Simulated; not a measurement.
**Si2GeH8: one molecule under many settings**

Aim: run Si2GeH8 under a spread of inputs, and see what each costs and gives.

The runs use an electronic-structure code, Gaussian basis; the settings change from run to run.

## 1. The relaxed structure

An earlier PBE0-D4 in a triple-zeta def2 set relaxation fixed the geometry.

SMILES `[SiH3][SiH2][GeH3]`, 11 atoms, charge 0, spin multiplicity 1.

Atoms are counted from 1 here; the program's logs count them from 0.

Bond lengths: Si1–Si2 2.337 Å, Si1–H4 1.488 Å, Si1–H5 1.488 Å, Si1–H6 1.488 Å, Si2–Ge3 2.380 Å, Si2–H7 1.490 Å, Si2–H8 1.490 Å, Ge3–H9 1.538 Å, Ge3–H10 1.538 Å, Ge3–H11 1.538 Å. Angles: Si2–Si1–H4 111.3°, Si2–Si1–H5 109.7°, Si2–Si1–H6 109.7°, H4–Si1–H5 108.8°, H4–Si1–H6 108.8°, H5–Si1–H6 108.6°, Si1–Si2–Ge3 110.4°, Si1–Si2–H7 109.9°, Si1–Si2–H8 109.9°, Ge3–Si2–H7 109.3°, Ge3–Si2–H8 109.3°, H7–Si2–H8 108.2°, Si2–Ge3–H9 110.2°, Si2–Ge3–H10 110.2°, Si2–Ge3–H11 111.3°, H9–Ge3–H10 108.2°, H9–Ge3–H11 108.5°, H10–Ge3–H11 108.5°.

As a file:

```xyz
11

Si   -1.3023    1.3350   -0.6330
Si   -0.4337   -0.8162   -0.3523
Ge    1.6008   -0.7337    0.8799
H    -2.5760    1.3084   -1.4010
H    -0.3205    2.1807   -1.3640
H    -1.5587    1.9496    0.6974
H    -0.1783   -1.4364   -1.6823
H    -1.4155   -1.6673    0.3760
H     1.3576   -0.1080    2.2637
H     2.6360    0.1279    0.1372
H     2.1906   -2.1402    1.0784
```

## 2. B2GP-PLYP/aug-cc-pVDZ

Set apart from the defaults: charge +1, multiplicity 2.

The input, in.yaml:

```yaml
crystal:
  periodic: [false, false, false]
  atoms:
    - {symbol: Si, position_ang: [-1.302271, 1.335033, -0.632979]}
    - {symbol: Si, position_ang: [-0.433702, -0.816236, -0.352328]}
    - {symbol: Ge, position_ang: [1.600812, -0.733706, 0.879886]}
    - {symbol: H, position_ang: [-2.576046, 1.308381, -1.401049]}
    - {symbol: H, position_ang: [-0.320517, 2.180705, -1.363978]}
    - {symbol: H, position_ang: [-1.558674, 1.949622, 0.697398]}
    - {symbol: H, position_ang: [-0.178325, -1.436387, -1.682299]}
    - {symbol: H, position_ang: [-1.415521, -1.667256, 0.375977]}
    - {symbol: H, position_ang: [1.357609, -0.107951, 2.263745]}
    - {symbol: H, position_ang: [2.636037, 0.127945, 0.137159]}
    - {symbol: H, position_ang: [2.190618, -2.140171, 1.078448]}
basis:
  gaussian: {orbitals: aug-cc-pVDZ}
total_charge: 1
magnetization: {spin_polarized: true, initial_magnetization: 1}
hamiltonian: {xc: {name: B2GP-PLYP}}
output: {forces: true}
```

Run with:

```bash
$ dft run in.yaml --threads 4 --pin off --events-out ev --progress --plain --max-ram 10444MiB
```

Log, cut to the lines that bear on the results:

```text
Functional definition: B2GP-PLYP
  name "B2GP-PLYP"
  cite "Karton, Tarnopolsky, Lamère, Schatz & Martin, J. Phys. Chem. A 112, 12868 (2008) doi:10.1021/jp801805p"
  cite "Becke, Phys. Rev. A 38, 3098 (1988) doi:10.1103/PhysRevA.38.3098"
  cite "Lee, Yang & Parr, Phys. Rev. B 37, 785 (1988) doi:10.1103/PhysRevB.37.785"
[...]
1634 factors; integrals over basis functions are off by at most 7.8e-4 eV
[...]
mean field -72364.09158953 eV, -2659.3313157721 hartree, gradient 4.9e-6 eV, S^2 0.767550; 2 other end points of the search recorded, 0 dependent functions left out
19 core orbitals not correlated: weight in the atoms' cores, before any rotation towards them, 1.000 or more for the frozen orbitals, at most 0.000 for the correlated occupied ones
reference -72364.09173064 eV, -2659.3313209580 hartree; 15, 14 occupied and 128, 129 virtual orbitals, 1634 factors
second order -10.55867909 eV of doubles, -0.00000000 eV of singles
[...]
Total energy: -72367.89285511 eV, -2659.4710097059 hartree
Atom 0 at    -1.302271     1.335033    -0.632979 Å, force    -0.141510     2.834116     0.232968 eV/Å
Atom 1 at    -0.433702    -0.816236    -0.352328 Å, force    -1.347592    -2.145542    -1.050750 eV/Å
Atom 2 at     1.600812    -0.733706     0.879886 Å, force     2.412993     1.057551     1.568860 eV/Å
Atom 3 at    -2.576046     1.308381    -1.401049 Å, force    -0.013577    -0.796738    -0.097472 eV/Å
Atom 4 at    -0.320517     2.180705    -1.363978 Å, force     0.183754    -0.340663     0.003756 eV/Å
Atom 5 at    -1.558674     1.949622     0.697398 Å, force     0.123809    -0.351720     0.103305 eV/Å
Atom 6 at    -0.178325    -1.436387    -1.682299 Å, force     0.077478     0.043178     0.066334 eV/Å
Atom 7 at    -1.415521    -1.667256     0.375977 Å, force     0.090514     0.045642     0.044650 eV/Å
Atom 8 at     1.357609    -0.107951     2.263745 Å, force    -0.389234    -0.013161    -0.223125 eV/Å
Atom 9 at     2.636037     0.127945     0.137159 Å, force    -0.378724    -0.010938    -0.241415 eV/Å
Atom 10 at     2.190618    -2.140171     1.078448 Å, force    -0.617911    -0.321726    -0.407111 eV/Å
Dipole moment:    -0.385436     0.073197    -0.223465 e Å
```

It took 19 s on 4 threads of AMD EPYC 7B13, shared host; peak memory 0.98 GiB.

Largest force 3.066 eV/Å, ⟨S²⟩ 0.768.

## 3. BHLYP/x2c-TZVPPall

Options: a grid of angular degree 11, relativity set to none.

in.yaml, as its differences from that of step 2:

```diff
@@ -15,6 +15,4 @@
 basis:
-  gaussian: {orbitals: aug-cc-pVDZ}
-total_charge: 1
-magnetization: {spin_polarized: true, initial_magnetization: 1}
-hamiltonian: {xc: {name: B2GP-PLYP}}
+  gaussian: {orbitals: x2c-TZVPPall, final_grid: {core_spheres: 5, valence_spheres: 4, degree: 11}}
+hamiltonian: {xc: {name: BHLYP}, pseudopotentials: {relativity: none}}
 output: {forces: true}
```

Same command.

Log, cut to the lines that bear on the results:

```text
Functional definition: BHLYP
  name "BHLYP"
  cite "Becke, J. Chem. Phys. 98, 1372 (1993) doi:10.1063/1.464304"
  cite "Becke, Phys. Rev. A 38, 3098 (1988) doi:10.1103/PhysRevA.38.3098"
  cite "Lee, Yang & Parr, Phys. Rev. B 37, 785 (1988) doi:10.1103/PhysRevB.37.785"
[...]
1565 factors; their error is unknown
[...]
mean field -72140.11103764 eV, -2651.1001823099 hartree, gradient 2.9e-5 eV, S^2 0.000000; 0 other end points of the search recorded, 0 dependent functions left out
[...]
reference -72140.11123745 eV, -2651.1001896527 hartree; 34, 34 occupied and 210, 210 virtual orbitals, 1565 factors
WARN: the results are in doubt because the basis set is contracted for relativity, which is off
Total energy: -72140.11123745 eV, -2651.1001896527 hartree
Atom 0 at    -1.302271     1.335033    -0.632979 Å, force    -0.137887     0.202660    -0.059826 eV/Å
Atom 1 at    -0.433702    -0.816236    -0.352328 Å, force    -0.167579    -0.207593    -0.124299 eV/Å
Atom 2 at     1.600812    -0.733706     0.879886 Å, force     0.567440     0.002912     0.340948 eV/Å
Atom 3 at    -2.576046     1.308381    -1.401049 Å, force     0.217693     0.033593     0.134433 eV/Å
Atom 4 at    -0.320517     2.180705    -1.363978 Å, force    -0.169683    -0.126556     0.114168 eV/Å
Atom 5 at    -1.558674     1.949622     0.697398 Å, force     0.031706    -0.088934    -0.221206 eV/Å
Atom 6 at    -0.178325    -1.436387    -1.682299 Å, force    -0.039758     0.093283     0.215095 eV/Å
Atom 7 at    -1.415521    -1.667256     0.375977 Å, force     0.160236     0.130587    -0.117611 eV/Å
Atom 8 at     1.357609    -0.107951     2.263745 Å, force     0.044215    -0.182966    -0.399216 eV/Å
Atom 9 at     2.636037     0.127945     0.137159 Å, force    -0.311201    -0.248677     0.191129 eV/Å
Atom 10 at     2.190618    -2.140171     1.078448 Å, force    -0.195182     0.391690    -0.073615 eV/Å
Dipole moment:    -0.033474    -0.014025    -0.021709 e Å
In doubt: the basis set is contracted for relativity, which is off
```

It took 3 s on 4 threads of AMD EPYC 7B13, shared host; peak memory 0.76 GiB.

Largest force 0.662 eV/Å, dipole 0.20 D. The log holds a warning on this run.

## 4. r2SCAN0/6-31G*

Options: atoms shaken by 0.08 Å, a grid of angular degree 47.

The input, in.yaml:

```yaml
crystal:
  periodic: [false, false, false]
  atoms:
    - {symbol: Si, position_ang: [-1.341253, 1.331204, -0.583183]}
    - {symbol: Si, position_ang: [-0.346191, -0.887644, -0.293781]}
    - {symbol: Ge, position_ang: [1.582556, -0.647964, 0.883081]}
    - {symbol: H, position_ang: [-2.578701, 1.341554, -1.240692]}
    - {symbol: H, position_ang: [-0.324504, 2.132462, -1.242421]}
    - {symbol: H, position_ang: [-1.426957, 2.003225, 0.604458]}
    - {symbol: H, position_ang: [-0.212268, -1.329826, -1.528741]}
    - {symbol: H, position_ang: [-1.369941, -1.616565, 0.368570]}
    - {symbol: H, position_ang: [1.337745, -0.078942, 2.175935]}
    - {symbol: H, position_ang: [2.683391, 0.237456, 0.294733]}
    - {symbol: H, position_ang: [2.197225, -2.093545, 1.051064]}
basis:
  gaussian: {orbitals: "6-31G*", final_grid: {core_spheres: 20, valence_spheres: 16, degree: 47}}
hamiltonian: {xc: {name: r2SCAN0}}
output: {forces: true}
```

Same command.

Log, cut to the lines that bear on the results:

```text
Functional definition: r2SCAN0
  name "r2SCAN0"
  cite "Bursch, Neugebauer, Ehlert & Grimme, J. Chem. Phys. 156, 134105 (2022) doi:10.1063/5.0086040"
  cite "Furness, Kaplan, Ning, Perdew & Sun, J. Phys. Chem. Lett. 11, 8208 (2020) doi:10.1021/acs.jpclett.0c02405"
  cite "Furness, Kaplan, Ning, Perdew & Sun, J. Phys. Chem. Lett. 11, 9248 (2020) doi:10.1021/acs.jpclett.0c03077"
  parent r2scan
[...]
896 factors; integrals over basis functions are off by at most 6.2e-4 eV
[...]
mean field -72391.30611738 eV, -2660.3314312241 hartree, gradient 4.1e-5 eV, S^2 0.000000; 0 other end points of the search recorded, 0 dependent functions left out
[...]
reference -72391.30612881 eV, -2660.3314316440 hartree; 34, 34 occupied and 55, 55 virtual orbitals, 896 factors
Total energy: -72391.30612881 eV, -2660.3314316440 hartree
[...]
Atom 1 at    -0.346191    -0.887644    -0.293781 Å, force    -1.451987     3.644675     2.498505 eV/Å
Atom 2 at     1.582556    -0.647964     0.883081 Å, force     1.714531    -1.528939    -0.989603 eV/Å
Atom 3 at    -2.578701     1.341554    -1.240692 Å, force    -1.576632     0.005569    -0.967397 eV/Å
Atom 4 at    -0.324504     2.132462    -1.242421 Å, force     0.328188     0.339197    -0.750122 eV/Å
Atom 5 at    -1.426957     2.003225     0.604458 Å, force    -0.478816     1.182797     2.680483 eV/Å
Atom 6 at    -0.212268    -1.329826    -1.528741 Å, force     0.650992    -1.746953    -4.157601 eV/Å
Atom 7 at    -1.369941    -1.616565     0.368570 Å, force    -0.741525    -0.983816     0.794554 eV/Å
Atom 8 at     1.337745    -0.078942     2.175935 Å, force    -0.480482     0.703495     1.997412 eV/Å
Atom 9 at     2.683391     0.237456     0.294733 Å, force    -0.108905    -0.018557    -0.312624 eV/Å
Atom 10 at     2.197225    -2.093545     1.051064 Å, force    -0.150345     0.638544     0.051835 eV/Å
Dipole moment:    -0.035500    -0.086063    -0.010250 e Å
```

It took 2.5 s on 4 threads of AMD EPYC 7B13, shared host.

Largest force 4.651 eV/Å, dipole 0.45 D.

## 5. RPA/def2-TZVPP

Options: density fitting with cc-pVTZ-jkfit, correlated electrons set to outside_noble_gas, the search for lower states set to off.

The input, in.yaml:

```yaml
crystal:
  periodic: [false, false, false]
  atoms:
    - {symbol: Si, position_ang: [-1.302271, 1.335033, -0.632979]}
    - {symbol: Si, position_ang: [-0.433702, -0.816236, -0.352328]}
    - {symbol: Ge, position_ang: [1.600812, -0.733706, 0.879886]}
    - {symbol: H, position_ang: [-2.576046, 1.308381, -1.401049]}
    - {symbol: H, position_ang: [-0.320517, 2.180705, -1.363978]}
    - {symbol: H, position_ang: [-1.558674, 1.949622, 0.697398]}
    - {symbol: H, position_ang: [-0.178325, -1.436387, -1.682299]}
    - {symbol: H, position_ang: [-1.415521, -1.667256, 0.375977]}
    - {symbol: H, position_ang: [1.357609, -0.107951, 2.263745]}
    - {symbol: H, position_ang: [2.636037, 0.127945, 0.137159]}
    - {symbol: H, position_ang: [2.190618, -2.140171, 1.078448]}
basis:
  gaussian: {orbitals: def2-TZVPP, fitting: {mean_field: cc-pVTZ-jkfit}}
hamiltonian: {xc: {name: HF}}
correlation: {method: rpa, electrons: outside_noble_gas}
scf: {lower_state_search: off}
```

The command is unchanged.

Log, cut to the lines that bear on the results:

```text
Functional definition: HF
  name "HF"
  cite "Fock, Z. Phys. 61, 126 (1930) doi:10.1007/BF01340294"
  parent pbe
[...]
689 factors; integrals over basis functions are off by at most 9.9e-1 eV
[...]
mean field -72325.14846470 eV, -2657.9001823313 hartree, gradient 1.3e-6 eV, S^2 0.000000; 0 other end points of the search recorded, 0 dependent functions left out
24 core orbitals not correlated: weight in the atoms' cores, before any rotation towards them, 0.999 or more for the frozen orbitals, at most 0.000 for the correlated occupied ones
reference -72325.14846470 eV, -2657.9001823313 hartree; 10, 10 occupied and 210, 210 virtual orbitals, 689 factors
Total energy: -72339.94235095 eV, -2658.4438476233 hartree
Checks for a lower state left out: stability, starts, cluster_reference, orbital_swaps, neighbouring_geometries, increment
```

Run time: 1.1 s. Hardware: 4 threads of AMD EPYC 7B13, shared host; peak memory 0.4 GiB.

[end of part 1 of 2]
